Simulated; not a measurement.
**KF (Pm-3m): cell relaxations under several functionals**

Aim: cell relaxations under several functionals, for KF (Pm-3m), run from a script.

All numbers are computed with the Python package of the program. The levels of theory stand in the script.

## (1) Starting point

It takes space group Pm-3m (No. 221, cubic). Conventional cell: a = 3.259 Å, b = 3.259 Å, c = 3.259 Å, α = 90.00°, β = 90.00°, γ = 90.00°. Around K (site symmetry m-3m) lie 8 F at 2.82 Å. F (site symmetry m-3m) is surrounded by 8 K at 2.82 Å.

POSCAR, read by the script:

```text
KF
1.0
   3.25895500    0.00000000    0.00000000
   0.00000000    3.25895500    0.00000000
   0.00000000    0.00000000    3.25895500
K F
1 1
Direct
   0.00000000    0.00000000    0.00000000
   0.50000000    0.50000000    0.50000000
```

## (2) The code

Contents of run_lattice.py:

```python
# -*- coding: utf-8 -*-
import logging
import sys

import dft
from ase.io import read
import numpy as np

logging.basicConfig(stream=sys.stdout, format='%(levelname)s %(message)s')
log = logging.getLogger('dft_job')
log.setLevel(logging.INFO)

def edges_and_angles(cell):
    cell = np.asarray(cell)
    a, b, c = np.linalg.norm(cell, axis=1)
    cosines = cell[1] @ cell[2] / (b * c), cell[0] @ cell[2] / (a * c), cell[0] @ cell[1] / (a * b)
    return (a, b, c, *np.degrees(np.arccos(cosines)))

atoms = read('POSCAR', format='vasp')
kf = dft.Crystal.from_ase(atoms)

model = (
    kf.calculation()
    .basis(550)
    .kpoints(5)
    .occupations('fixed')
    .relax(cell=True)
)

levels = [('blyp', 'd3bj'), ('lda', 'none'), ('pbesol', 'd3bj')]
log.info('level            a       b       c    alpha   beta  gamma  V/atom  steps')
for name, dispersion in levels:
    seen = []
    run = model.functional(name, dispersion=dispersion).session().plan()
    out = run.execute(on_event=lambda e: seen.append(e) if e['event'] == 'relax_step' else None)
    cell = out.lattice.cell_ang
    label = name if dispersion == 'none' else f'{name}+{dispersion}'
    print('{:13s} {:7.4f} {:7.4f} {:7.4f} {:6.2f} {:6.2f} {:6.2f}'.format(label, *edges_and_angles(cell)), f'{abs(np.linalg.det(cell)) / len(out.lattice.sites):7.3f} {len(seen):5d}')
```

## (3) What the engine is handed

The engine receives this input (first run):

```yaml
crystal:
  lattice:
    - [3.258955, 0.0, 0.0]
    - [0.0, 3.258955, 0.0]
    - [0.0, 0.0, 3.258955]
  atoms:
    - { symbol: K, position: [0.0, 0.0, 0.0] }
    - { symbol: F, position: [0.5, 0.5, 0.5] }
basis:
  ecutwfc: 550.0
kpoints:
  mp_grid:
    grid: [5, 5, 5]
hamiltonian:
  xc: blyp
  dispersion: d3bj
scf:
  occupations:
    method: fixed
relax:
  cell: {}
```

## (4) The run

Started as:

```bash
$ python run_lattice.py
```

What it wrote:

```text
INFO level            a       b       c    alpha   beta  gamma  V/atom  steps
blyp+d3bj      3.1763  3.1763  3.1763  90.00  90.00  90.00  16.022     5
lda            3.0832  3.0832  3.0832  90.00  90.00  90.00  14.655     5
pbesol+d3bj    3.1232  3.1232  3.1232  90.00  90.00  90.00  15.232     5
```

Wall time 6.8 s (1 thread of Arm Neoverse V2, shared host); peak memory 0.4 GiB.

## (5) What changed from run to run

The engine's inputs for the other runs:

Run 2, against run 1:

```diff
@@ -15,2 +15,2 @@
-  xc: blyp
-  dispersion: d3bj
+  xc: lda
+  dispersion: none
```

Run 3, against run 1:

```diff
@@ -15 +15 @@
-  xc: blyp
+  xc: pbesol
```

Lines on the test bed's own set-up are left out of the output.

A comment line of the script is reworded here; the code is as run.

## (6) What each run gave

The 3 runs, in the order started:

```tsv
run	functional	dispersion	energy (eV/atom)	final volume (Å³/atom)	gap on the mesh (eV)	SCF cycles in all	CPU time (s)
1	blyp	d3bj	-1178.8958	16.02	6.97	28	2.1
2	lda	none	-1146.3419	14.66	7.22	26	1.7
3	pbesol	d3bj	-1159.6717	15.23	7.07	28	1.9
```

Totals hang on method, basis and potentials, so only like runs compare.

## (7) The relaxation of run 1, step by step

The steps of the relaxation:

| step | energy from step 1 (eV/cell) | largest force component (eV/Å) | pressure (GPa) | volume (Å³) |
| --- | --- | --- | --- | --- |
| 1 | 0.0000 | 0.0000 | -2.72 | 34.61 |
| 2 | -0.0226 | 0.0000 | 0.70 | 31.54 |
| 3 | -0.0237 | 0.0000 | -0.10 | 32.12 |
| 4 | -0.0237 | 0.0000 | 0.00 | 32.04 |
| 5 | -0.0235 | 0.0000 | 0.00 | 32.04 |

Step 1 is the start. Step 5 repeats the geometry before it on a plane-wave basis chosen anew for that cell, so its energy need not be comparable with the rows above.

|  | before | after | change |
| --- | --- | --- | --- |
| a (Å) | 3.259 | 3.176 | -2.5 % |
| b (Å) | 3.259 | 3.176 | -2.5 % |
| c (Å) | 3.259 | 3.176 | -2.5 % |
| volume (Å³/atom) | 17.31 | 16.02 | -7.4 % |
| shortest distance (Å) | 2.822 | 2.751 | -2.5 % |
| space group (0.01 Å) | Pm-3m | Pm-3m | same |

The run keeps the 48 symmetry operations of the start, so it could not have lowered the symmetry.

## (8) How the relaxation of run 3 went

Step by step:

```csv
step,E - E(step 1) (eV/cell),largest force component (eV/Å),pressure (GPa),volume (Å³)
1,0.0000,0.0000,-4.18,34.61
2,-0.0609,0.0000,0.77,29.96
3,-0.0619,0.0000,-0.21,30.60
4,-0.0620,0.0000,-0.01,30.46
5,-0.0617,0.0000,-0.01,30.46
```

Step 1 is the start. Step 5 repeats the geometry before it on a plane-wave basis chosen anew for that cell, so its energy need not be comparable with the rows above.

|  | before | after | change |
| --- | --- | --- | --- |
| a (Å) | 3.259 | 3.123 | -4.2 % |
| b (Å) | 3.259 | 3.123 | -4.2 % |
| c (Å) | 3.259 | 3.123 | -4.2 % |
| volume (Å³/atom) | 17.31 | 15.23 | -12.0 % |
| shortest distance (Å) | 2.822 | 2.705 | -4.2 % |
| space group (0.01 Å) | Pm-3m | Pm-3m | same |

Forces and stress were held to the start's 48 operations: a distortion of lower symmetry was not tested.

## (9) Results

| quantity | value |
| --- | --- |
| runs compared | 3 |
| relaxed volume | 14.66 (lda) to 16.02 Å³/atom (blyp d3bj) |
| gap on the mesh | 6.97 (blyp) to 7.22 eV (lda) |

**Reading.** From smallest to largest: LDA (14.66 Å³ an atom, -15.3 % against the start), PBEsol+D3BJ (15.23 Å³ an atom, -12.0 % against the start) and BLYP+D3BJ (16.02 Å³ an atom, -7.4 % against the start). The spread is 9.3 % in volume. In run 1, the volume shrank by 7.4 % over 3 moves, and the space group stayed Pm-3m. In run 3, the volume shrank by 12.0 % over 3 moves, and the space group stayed Pm-3m. Forces vanish by symmetry, so the ions can't move, and the end may be a saddle. The structure comes from a database of computed cells and needn't be a stable or known phase.
